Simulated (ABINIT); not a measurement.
Crystal: BIr.

```xyz
2
Lattice="3.0421 0.0000 0.0000 -1.5211 2.6345 0.0000 0.0000 0.0000 2.7030" Properties=species:S:1:pos:R:3 pbc="T T T"
Ir    1.5211    0.8782    0.0000
B     0.0000    0.0000    1.3515
```

The cell comes from a database or a generator and needn't be the stable form of this composition.

```yaml
Program: ABINIT 10.8.3 (patched build)
Task: relaxation of cell and atoms
Functional: LDA
Potentials_or_basis: PseudoDojo NC SR LDA v0.4.1 standard
Cutoff: 1034 eV
k_mesh: 8 × 8 × 8
Occupations: fermi-dirac, width 0.05 eV
Spin: no spin polarisation
```

At the start: pressure -10.7 GPa; volume 10.83 Å³/atom.

Q: Where does the relaxation end?

A: Over 5 steps the energy falls by 12.6 meV/atom and the volume is 10.46 Å³/atom (-3.4 %); space group P-6m2 (No. 187, to 0.05 Å).

The path:
```
step  energy change (eV)  largest force (eV/Å)  pressure (GPa)  volume (Å³)
   1              0.0000                0.0000          -10.68        21.66
   2             -0.0242                0.0000           -0.06        20.96
   3             -0.0249                0.0000            0.00        20.95
   4             -0.0252                0.0000            0.01        20.93
   5             -0.0252                0.0000            0.00        20.93
```

Final structure:
```
CELL_PARAMETERS angstrom
2.99976 0.00000 0.00000
-1.49988 2.59787 0.00000
0.00000 0.00000 2.68551
ATOMIC_POSITIONS crystal
Ir 0.66667 0.33333 0.00000
B 0.00000 0.00000 0.50000
```

Time and hardware: the LDA cell relaxation behind this (2 atoms in its input) took 3.3 min (wall time) on one thread of Arm Neoverse V1. Launch command: `abinit run.abi > log 2>&1`. The host was shared, so the time is rough.
